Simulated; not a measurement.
# A point defect in Si: Li interstitial

A defect calculation: Li interstitial in Si, supercell of 32 sites, in the charges +1, 0.

Program: an electronic-structure code. Level of theory: DFT LDA, scalar-relativistic, plane waves, PAW. These are calculated values, not measurements.

## (1) Starting point

Symmetry: Fd-3m, No. 227, cubic system. Conventional cell: a = 5.444 Å, b = 5.444 Å, c = 5.444 Å, α = 90.00°, β = 90.00°, γ = 90.00°. Around Si (site symmetry -43m) lie 4 Si at 2.36 Å.

As a file:

```cif
data_structure
_symmetry_space_group_name_H-M 'P 1'
_symmetry_Int_Tables_number 1
_cell_length_a 3.8493
_cell_length_b 3.8493
_cell_length_c 3.8493
_cell_angle_alpha 60.000
_cell_angle_beta 60.000
_cell_angle_gamma 60.000
_cell_volume 40.33
loop_
_atom_site_label
_atom_site_type_symbol
_atom_site_fract_x
_atom_site_fract_y
_atom_site_fract_z
_atom_site_occupancy
Si1 Si 0.75000 0.75000 0.75000 1
Si2 Si 0.50000 0.50000 0.50000 1
```

Source of the structure: the Materials Project (structure only).

## (2) Quick check of gap, pressure and forces

Input file input.yaml:

```yaml
crystal:
  lattice:
    - [0.0, 2.72185119, 2.72185119]
    - [2.72185119, 0.0, 2.72185119]
    - [2.72185119, 2.72185119, 0.0]
  atoms:
    - { symbol: Si, position: [0.75, 0.75, 0.75] }
    - { symbol: Si, position: [0.5, 0.5, 0.5] }
basis:
  ecutwfc: 420
kpoints:
  mp_grid: { grid: [6, 6, 6] }
hamiltonian:
  xc: lda
scf:
  occupations: { method: gaussian, width: 0.1 }
output:
  forces: true
  stress: true
  eigenvalues: true
```

The run is started by

```bash
dft run input.yaml --threads 4 --pin off --max-ram 8192MiB --backend cpu --events-out ev --progress --plain --runs-dir out
```

Output, cut to the lines that bear on the results:

```text
[...]
SCF converged after 6 iterations
Free energy (F): -1217.264650 eV
[...]
E sigma→0 (E₀):  -1217.264650 eV
Entropy (-TS):   -0.000000 eV (-0.000 meV/atom)
Fermi energy:    6.284612 eV
[...]
--- Forces (eV/Å), atoms counted from 1 ---
  atom   1  Si     0.00000000    -0.00000000    -0.00000000
  atom   2  Si    -0.00000000     0.00000000     0.00000000
[...]
--- Stress (GPa, compression-positive) ---
       -2.059014       0.000000      -0.000000
        0.000000      -2.059014      -0.000000
       -0.000000       0.000000      -2.059014
  P = ⅓ Tr σ = -2.0590 GPa (-20.590 kbar)
--- Band table (eV; the first three rows and the last of 16) ---
  k-point 0: bands = ["-5.9335", "5.9849", "5.9849", "5.9849", "8.5038", "8.5038", "8.5038", "9.0834"]
[...]
```

Run time: 0.88 s. Hardware: 4 threads of Intel Xeon at 2.50GHz (Skylake/Cascade Lake), shared host; peak memory 0.28 GiB.

Read-out: pressure -2.1 GPa, largest force 0.00 eV/Å, gap on this mesh 0.61 eV. The gap decides the next run's mesh: 8×8×8 points and a smearing of 0.02 eV.

## (3) Relaxing cell and atoms

input.yaml, as its differences from that of step 2:

```diff
@@ -11,3 +11,3 @@
 kpoints:
-  mp_grid: { grid: [6, 6, 6] }
+  mp_grid: { grid: [8, 8, 8] }
 hamiltonian:
@@ -15,3 +15,3 @@
 scf:
-  occupations: { method: gaussian, width: 0.1 }
+  occupations: { method: gaussian, width: 0.02 }
 output:
@@ -20 +20,10 @@
   eigenvalues: true
+  write_density: true
+  write_potential: true
+  elf: true
+  volumetric_format: npy
+relax:
+  adjacent_minimum: "off"
+  f_tol: 0.005
+  max_steps: 80
+  cell: { stress_tol: 0.05 }
```

The run is started by

```bash
dft run input.yaml --threads 4 --pin off --max-ram 8192MiB --backend cpu --events-out ev --progress --plain --runs-dir out
```

Output:

```text
Warning: RAYON_NUM_THREADS=4 ignored (pool sized by the plan → 4); use --threads N
Engine: dft, x86_64-unknown-linux-gnu
Pseudopotentials: kind: paw
Pseudopotential: Si, paw, valence charge 4, recommended cutoff 420 eV (normal), Si.paw
Functional definition: SPW92
  exchange = slater_x
  correlation = pw_c
Crystal: 2 atoms, lattice volume = 40.330 Å³
Basis set: ecut = 420 eV, 749 PW (Γ)
Bands: 8, of which v1, the nominal top of the filled ones, is band 4 counted from 1 (3 counted from 0)
Symmetry: 48 space group operations
Space group: Fd-3m (ITA 227), of the structure as read, at distance tolerance 3.4e-5 Å
k-points: 29 of 512
Non-local potential: Si, projectors of the file, l = 0: 2, l = 1: 2, l = 2: 2
PAW form: soft (Blöchl's): semilocal exchange-correlation on the pseudo side does not see the compensation charge
PAW frozen core: Si, regenerated for the run's functional, and the local potential with it (the file was generated under x = pbe(κ = 0.804, μ = 0.2195149727645171), c = pbe(β = 0.06672455060314922))
PAW one-centre angular grid: Si, 110 points (default); XC on 64 Gauss nodes
Initial density: superposition of atomic densities (neutral atoms: chi_scale 0, normalization atom), corrected by the library's trained network
Initial wavefunctions: pseudopotential atomic-orbital guess
Functional: x = slater, c = lda
SCF iter   1: F=—  HF=-1217.286885 eV  |F-HF|=—  |Δ(HF+E_count)|=         —  Δρ=4.26e-3  dr2=4.35e-3  ethr=1.77e-3  ⟨swp⟩=6.2  Hψ=2110  notcnv=0
preconditioner: auto → none  [insulator: Δε(μ)=0.531 eV  Ē_g=9.377 eV  σ=0.020 eV  W_gap=1.00  n_scr=8 (ndim 8)  ℏωp=16.5 eV  f_vac=0.000  D(μ)=0.00/eV (n_scr^D=0)  ε∞_Penn≈4.1]
SCF iter   2: F=—  HF=-1217.286363 eV  |F-HF|=—  |Δ(HF+E_count)|=   5.22e-4  Δρ=1.97e-3  dr2=9.21e-4  ethr=5.44e-5  ⟨swp⟩=2.1  Hψ=539  notcnv=0
SCF iter   3: F=—  HF=-1217.286197 eV  |F-HF|=—  |Δ(HF+E_count)|=   1.66e-4  Δρ=8.31e-5  dr2=2.71e-6  ethr=1.15e-5  ⟨swp⟩=1.2  Hψ=244  notcnv=0
SCF iter   4: F=—  HF=-1217.286199 eV  |F-HF|=—  |Δ(HF+E_count)|=   1.63e-6  Δρ=2.88e-5  dr2=3.78e-7  ethr=3.39e-8  ⟨swp⟩=2.1  Hψ=348  notcnv=0
iter 5 did not close the SCF: its close was put off for the readings that it lacked (scf_convergence_deferred on its scf_iter line)
SCF iter   5: F=-1217.286199 eV  HF=-1217.286199 eV  |F-HF|=8.45e-9  |Δ(HF+E_count)|=   1.39e-7  Δρ=8.08e-6  dr2=1.96e-8  ethr=4.72e-9  ⟨swp⟩=2.0  Hψ=348  notcnv=0
SCF iter   6: F=-1217.286199 eV  HF=-1217.286199 eV  |F-HF|=6.37e-12  |Δ(HF+E_count)|=   5.55e-9  Δρ=2.15e-7  dr2=1.45e-11  ethr=2.45e-10  ⟨swp⟩=5.1  Hψ=1147  notcnv=0
SCF 1 converged in 6 iterations: F = -1217.286199 eV  dr2 = 1.45e-11
relax step   1: F+E_penalty+E_count = -1217.28619870 eV  Δ(F+E_penalty+E_count) = +0.000e0 eV  max|allowed force component| = 2.776e-17 eV/Å  Δτ_max = 0.0000 Å  P = -2.114 GPa  Ω = 40.330 Å³  (6 SCF iters, accepted)
[... 10 lines left out ...]
relax step   2: F+E_penalty+E_count = -1217.29218534 eV  Δ(F+E_penalty+E_count) = -5.987e-3 eV  max|allowed force component| = 3.990e-17 eV/Å  Δτ_max = 0.0000 Å  P = -0.518 GPa  Ω = 39.630 Å³  energy of the carried Pulay correction = +1.885e-4 eV  (4 SCF iters, dr2 threshold 2.00e-7 eV, accepted)
[... 7 lines left out ...]
relax step   3: F+E_penalty+E_count = -1217.29259261 eV  Δ(F+E_penalty+E_count) = -4.073e-4 eV  max|allowed force component| = 7.401e-17 eV/Å  Δτ_max = 0.0000 Å  P = +0.020 GPa  Ω = 39.408 Å³  energy of the carried Pulay correction = +2.490e-4 eV  (3 SCF iters, dr2 threshold 2.00e-7 eV, accepted)
[... 8 lines left out ...]
relax step   4: F+E_penalty+E_count = -1217.29235526 eV  Δ(F+E_penalty+E_count) = +2.374e-4 eV  max|allowed force component| = 1.677e-17 eV/Å  Δτ_max = 0.0000 Å  P = +0.012 GPa  Ω = 39.408 Å³  stress off target by 1.16e-2 GPa  SCF on the basis re-selected at this cell (its energy is not comparable with the rows above)  (4 SCF iters)
basis re-selected at this cell: Δ(F+E_penalty+E_count) = +2.374e-4 eV, ΔP = -0.008 GPa vs the last step (what re-selecting the basis moved, of the pressure what is left beyond the Pulay correction that the steps carried, after the strain that the cell walked since its last selection, with what the two solves' SCF thresholds leave and, on support functions, any second-order correction that the steps lacked; it is no measure of the basis error at this ecutwfc). This SCF's stress stands 1.16e-2 GPa from its target on what of the cell is left free (relax.cell.stress_tol is 5.00e-2 GPa) and its largest allowed force component is 1.68e-17 eV/Å (relax.f_tol is 5.00e-3 eV/Å): within both
SCF converged after 4 iterations
Free energy (F): -1217.292355 eV
Harris-Foulkes:  -1217.292355 eV  (|F-HF|=0.00e0)
Internal energy: -1217.292355 eV  (E = F + TS)
E sigma→0 (E₀):  -1217.292355 eV
Fermi energy:    6.465677 eV
--- Per-component energies (eV) ---
  E_band       = 8.809584
  E_kinetic    = 81.489061
  E_local      = -55.931839  (includes V_loc(G=0)·N_el)
  E_nonlocal   = 54.261932
  E_hartree    = 14.698963
  E_xc         = -109.860479
  E_vxc        = -94.576196  (∫ρ·V_xc dr)
  E_paw        = -972.370245  (= ΣΔE_a)
  E_vpaw       = -5.831314  (= ΣTr[D̂ρ^β])
  E_aug_tail   = 0.000011  (compensation charges beyond the density's cutoff)
  E_ewald      = -229.748422
  E_core_change = 0.168661  (= ΣΔE_core)
  E_smearing   = -0.000000  (= −TS)
  E_closure    = 0.000000  (closes the sum)
  Σ components = -1217.292355   (vs F -1217.292355, Δ=0.00e0)
--- Forces (eV/Å), atoms counted from 1 ---
  atom   1  Si    -0.00000000    -0.00000000    -0.00000000
  atom   2  Si    -0.00000000    -0.00000000     0.00000000
  max |Σ_I F_I| component: 2.78e-17 eV/Å
--- Stress (GPa, compression-positive) ---
        0.011642      -0.000000      -0.000000
       -0.000000       0.011642      -0.000000
       -0.000000      -0.000000       0.011642
  P = ⅓ Tr σ = 0.0116 GPa (0.116 kbar)
--- Band table (eV; the first three rows and the last of 29) ---
  k-point 0: bands = ["-5.8542", "6.2205", "6.2205", "6.2205", "8.7527", "8.7527", "8.7527", "9.5835"]
  k-point 1: bands = ["-5.6472", "4.6002", "5.9264", "5.9264", "8.6827", "9.1830", "9.1830", "10.9249"]
  k-point 2: bands = ["-5.0428", "2.2444", "5.4511", "5.4511", "8.1950", "9.6980", "9.6980", "13.1023"]
  k-point 28: bands = ["-1.4793", "-1.4793", "2.2757", "2.2757", "10.4031", "10.4031", "11.1977", "11.1977"]
--- Relaxed structure (3 steps of the walk, 3 accepted, 1 SCFs on fresh bases) ---
  F+E_penalty+E_count = -1217.29235526 eV   max|allowed force component| = 1.677e-17 eV/Å   (the final SCF, on the basis selected at the relaxed cell)
  cell:  # Å, volume = 39.4085 Å³
    - [-7.133520846053826e-34, 2.700971138045466, 2.700971138045466]
    - [2.700971138045466, -6.114446439474709e-34, 2.700971138045466]
    - [2.700971138045466, 2.700971138045466, -1.5286116098686772e-34]
  atoms:
    - { symbol: Si, position: [0.75, 0.75, 0.75] }
    - { symbol: Si, position: [0.5, 0.5, 0.5] }
```

Wall time 3 s (4 threads of Intel Xeon at 2.50GHz (Skylake/Cascade Lake), shared host); peak memory 0.32 GiB.

Step by step:

```csv
step,energy from step 1 (eV/cell),largest force component (eV/Å),pressure (GPa),volume (Å³)
1,0.0000,0.0000,-2.11,40.33
2,-0.0060,0.0000,-0.52,39.63
3,-0.0064,0.0000,0.02,39.41
4,-0.0062,0.0000,0.01,39.41
```

Step 1 is the start. Step 4 repeats the geometry before it on a plane-wave basis chosen anew for that cell, so its energy need not be comparable with the rows above.

Lengths and angles in the start's conventional setting:

|  | before | after | change |
| --- | --- | --- | --- |
| a (Å) | 5.444 | 5.402 | -0.8 % |
| b (Å) | 5.444 | 5.402 | -0.8 % |
| c (Å) | 5.444 | 5.402 | -0.8 % |
| volume (Å³/atom) | 20.16 | 19.70 | -2.3 % |
| shortest distance (Å) | 2.357 | 2.339 | -0.8 % |
| space group (0.01 Å) | Fd-3m | Fd-3m | same |

Forces and stress were held to the start's 48 operations: a distortion of lower symmetry was not tested.

Axes a, b and c in the maps are those of this run's conventional cell (a, b, c = 5.402, 5.402, 5.402 Å).

Density in a lattice plane of the grid's cell (edges 5.40 and 5.40 Å, at 0.000 of the third edge), which holds Si.

Ten even steps from '0' (0.02 e/Å³) to '9' (0.40 e/Å³):
```
000012368974247986321000
000012358998789985321000
011122357899999875322111
222223345666666654332222
333333333333333333333333
666654332222222223345666
999875322111011122357899
789985321000000012358998
247986321000000012368974
025886321000000012368852
247986321000000012368974
789985321000000012358998
999875322111011122357899
666654332222222223345666
333333333333333333333333
222223345666666654332222
011122357899999875322111
000012358998789985321000
000012368974247986321000
000012368852025886321000
```
Columns run along the first of these edges and rows up along the second, over one cell in 24 and 20 even steps from the bottom left corner. Atoms in the plane (fractional): Si at (0.00, 0.50), Si at (0.50, 0.00).

ELF in the same plane.

Ten even steps from ' ' (0.02) to '@' (0.79):
```
        ..--**%%%%##++------++##%%%%**--..      
      ..::==**%%@@@@##++==++##@@@@%%**==::..    
......::--==**%%@@@@@@%%##%%@@@@@@%%**==--::....
------====++**##%%@@%%%%##%%%%@@%%##**++====----
++**********++**********++**********++**********
##%%%%@@%%##**++====----------====++**##%%@@%%%%
##%%@@@@@@%%**==--::..........::--==**%%@@@@@@%%
==++##@@@@%%**==::..          ..::==**%%@@@@##++
----++##%%%%**--..              ..--**%%%%##++--
**----**%%##++--..              ..--++##%%**--==
----++##%%%%**--..              ..--**%%%%##++--
==++##@@@@%%**==::..          ..::==**%%@@@@##++
##%%@@@@@@%%**==--::..........::--==**%%@@@@@@%%
##%%%%@@%%##**++====----------====++**##%%@@%%%%
++**********++**********++**********++**********
------====++**##%%@@%%%%##%%%%@@%%##**++====----
......::--==**%%@@@@@@%%##%%@@@@@@%%**==--::....
      ..::==**%%@@@@##++==++##@@@@%%**==::..    
        ..--**%%%%##++------++##%%%%**--..      
        ..--++##%%**--==**----**%%##++--..      
```
Columns run along the first of these edges and rows up along the second, over one cell in 24 and 20 even steps from the bottom left corner. Atoms in the plane (fractional): Si at (0.00, 0.50), Si at (0.50, 0.00).

Both are smooth fields of the valence electrons: close to the nuclei they are not physical.

Maxima of ELF outside the ion cores: 0.95 on the Si–Si line, 1.0 Å from Si.

## (4) Relaxation repeated

Input file input.yaml:

```yaml
crystal:
  lattice:
    - [0.0, 2.700971138, 2.700971138]
    - [2.700971138, 0.0, 2.700971138]
    - [2.700971138, 2.700971138, 0.0]
  atoms:
    - { symbol: Si, position: [0.75, 0.75, 0.75] }
    - { symbol: Si, position: [0.5, 0.5, 0.5] }
basis:
  ecutwfc: 420
kpoints:
  mp_grid: { grid: [12, 12, 12] }
hamiltonian:
  xc: lda
scf:
  occupations: { method: gaussian, width: 0.02 }
output:
  forces: true
  stress: true
  eigenvalues: true
relax:
  adjacent_minimum: "off"
  f_tol: 0.005
  max_steps: 80
  cell: { stress_tol: 0.05 }
```

The run is started by

```bash
dft run input.yaml --threads 4 --pin off --max-ram 8192MiB --backend cpu --events-out ev --progress --plain --runs-dir out
```

Output, cut to the lines that bear on the results:

```text
Warning: RAYON_NUM_THREADS=4 ignored (pool sized by the plan → 4); use --threads N
[...]
Pseudopotentials: kind: paw
Pseudopotential: Si, paw, valence charge 4, recommended cutoff 420 eV (normal), Si.paw
Functional definition: SPW92
[...]
Crystal: 2 atoms, lattice volume = 39.408 Å³
Basis set: ecut = 420 eV, 749 PW (Γ)
Bands: 8, of which v1, the nominal top of the filled ones, is band 4 counted from 1 (3 counted from 0)
Symmetry: 48 space group operations
[...]
--- Relaxed structure (1 steps of the walk, 1 accepted, 1 SCFs on fresh bases) ---
  F+E_penalty+E_count = -1217.29656280 eV   max|allowed force component| = 9.252e-18 eV/Å   (the final SCF, on the basis selected at the relaxed cell)
  cell:  # Å, volume = 39.4085 Å³
    - [0.0, 2.700971138, 2.700971138]
    - [2.700971138, 0.0, 2.700971138]
    - [2.700971138, 2.700971138, 0.0]
  atoms:
    - { symbol: Si, position: [0.75, 0.75, 0.75] }
    - { symbol: Si, position: [0.49999999999999994, 0.49999999999999994, 0.49999999999999994] }
```

Wall time 3.1 s (4 threads of Intel Xeon at 2.50GHz (Skylake/Cascade Lake), shared host); peak memory 0.34 GiB.

The steps of the relaxation:

```csv
step,energy from step 1 (eV/cell),largest force component (eV/Å),pressure (GPa),volume (Å³)
1,0.0000,0.0000,0.00,39.41
2,0.0000,0.0000,0.00,39.41
```

Step 1 is the start. Step 2 repeats the geometry before it on a plane-wave basis chosen anew for that cell, so its energy need not be comparable with the rows above.

Lengths and angles in the start's conventional setting:

|  | before | after | change |
| --- | --- | --- | --- |
| a (Å) | 5.402 | 5.402 | 0.0 % |
| b (Å) | 5.402 | 5.402 | 0.0 % |
| c (Å) | 5.402 | 5.402 | 0.0 % |
| volume (Å³/atom) | 19.70 | 19.70 | 0.0 % |
| shortest distance (Å) | 2.339 | 2.339 | 0.0 % |
| space group (0.01 Å) | Fd-3m | Fd-3m | same |

Forces and stress were held to the start's 48 operations: a distortion of lower symmetry was not tested.

## (5) Changed: occupations.method tetrahedron_uncorrected, width left out

input.yaml, as its differences from that of step 4:

```diff
@@ -15,11 +15,6 @@
 scf:
-  occupations: { method: gaussian, width: 0.02 }
+  occupations: { method: tetrahedron_uncorrected }
 output:
   forces: true
+  eigenvalues: true
   stress: true
-  eigenvalues: true
-relax:
-  adjacent_minimum: "off"
-  f_tol: 0.005
-  max_steps: 80
-  cell: { stress_tol: 0.05 }
```

The run is started by

```bash
dft run input.yaml --threads 4 --pin off --max-ram 8192MiB --backend cpu --events-out ev --progress --plain --runs-dir out
```

Output, cut to the lines that bear on the results:

```text
Warning: RAYON_NUM_THREADS=4 ignored (pool sized by the plan → 4); use --threads N
[...]
Pseudopotentials: kind: paw
Pseudopotential: Si, paw, valence charge 4, recommended cutoff 420 eV (normal), Si.paw
Functional definition: SPW92
[...]
Crystal: 2 atoms, lattice volume = 39.408 Å³
Basis set: ecut = 420 eV, 749 PW (Γ)
Bands: 8, of which v1, the nominal top of the filled ones, is band 4 counted from 1 (3 counted from 0)
Symmetry: 48 space group operations
[...]
--- Forces (eV/Å), atoms counted from 1 ---
  atom   1  Si     0.00000000     0.00000000    -0.00000000
  atom   2  Si     0.00000000     0.00000000    -0.00000000
[...]
--- Stress (GPa, compression-positive) ---
        0.003450       0.000000       0.000000
        0.000000       0.003450      -0.000000
       -0.000000      -0.000000       0.003450
  P = ⅓ Tr σ = 0.0034 GPa (0.034 kbar)
--- Band table (eV; the first three rows and the last of 72) ---
  k-point 0: bands = ["-5.8556", "6.2187", "6.2187", "6.2187", "8.7517", "8.7517", "8.7517", "9.5817"]
[...]
```

It took 1.4 s on 4 threads of Intel Xeon at 2.50GHz (Skylake/Cascade Lake), shared host; peak memory 0.32 GiB.

| run | ending | energy change | pressure (GPa) | gap (eV) | force (eV/Å) | cycles | time |
| --- | --- | --- | --- | --- | --- | --- | --- |
| step 4 | converged | 0 | 0.0 | 0.44 | 0.00 | - | 3.1 s |
| variant | converged | 0.0 meV/atom (σ→0) | 0.0 | 0.44 | 0.00 | 6 | 1.4 s |

The changed input (smearing) leaves the energy the same to the digits printed.

## (6) Band edges over the zone of the host

input.yaml, as its differences from that of step 4:

```diff
@@ -10,4 +10,6 @@
   ecutwfc: 420
+  xc_grid: 2
 kpoints:
   mp_grid: { grid: [12, 12, 12] }
+  band_path: { path: [VBM, CBM], npoints: 2 }
 hamiltonian:
@@ -20,6 +22 @@
   eigenvalues: true
-relax:
-  adjacent_minimum: "off"
-  f_tol: 0.005
-  max_steps: 80
-  cell: { stress_tol: 0.05 }
```

The run is started by

```bash
dft run input.yaml --threads 4 --pin off --max-ram 8192MiB --backend cpu --events-out ev --progress --plain --runs-dir out
```

Output, cut to the lines that bear on the results:

```text
Warning: RAYON_NUM_THREADS=4 ignored (pool sized by the plan → 4); use --threads N
[...]
Pseudopotentials: kind: paw
Pseudopotential: Si, paw, valence charge 4, recommended cutoff 420 eV (normal), Si.paw
Functional definition: SPW92
[...]
Crystal: 2 atoms, lattice volume = 39.408 Å³
Basis set: ecut = 420 eV, 749 PW (Γ), exchange–correlation on 54×54×54 points (8 copies of the dense FFT grid, shifted against one another)
[...]
--- Forces (eV/Å), atoms counted from 1 ---
  atom   1  Si     0.00000000    -0.00000000     0.00000000
  atom   2  Si     0.00000000    -0.00000000     0.00000000
[...]
--- Stress (GPa, compression-positive) ---
        0.003450      -0.000000      -0.000000
       -0.000000       0.003450       0.000000
        0.000000       0.000000       0.003450
  P = ⅓ Tr σ = 0.0035 GPa (0.035 kbar)
--- Band table (eV; the first three rows and the last of 72) ---
  k-point 0: bands = ["-5.8556", "6.2187", "6.2187", "6.2187", "8.7517", "8.7517", "8.7517", "9.5817"]
[...]
```

It took 4.2 s on 4 threads of Intel Xeon at 2.50GHz (Skylake/Cascade Lake), shared host; peak memory 0.33 GiB.

bands.tsv puts the valence top at k = (0.000, 0.000, 0.000) and the conduction bottom at (0.000, 0.422, 0.422) (fractions of the reciprocal vectors), 0.443 eV apart.

(Part 1 of 4 ends here.)
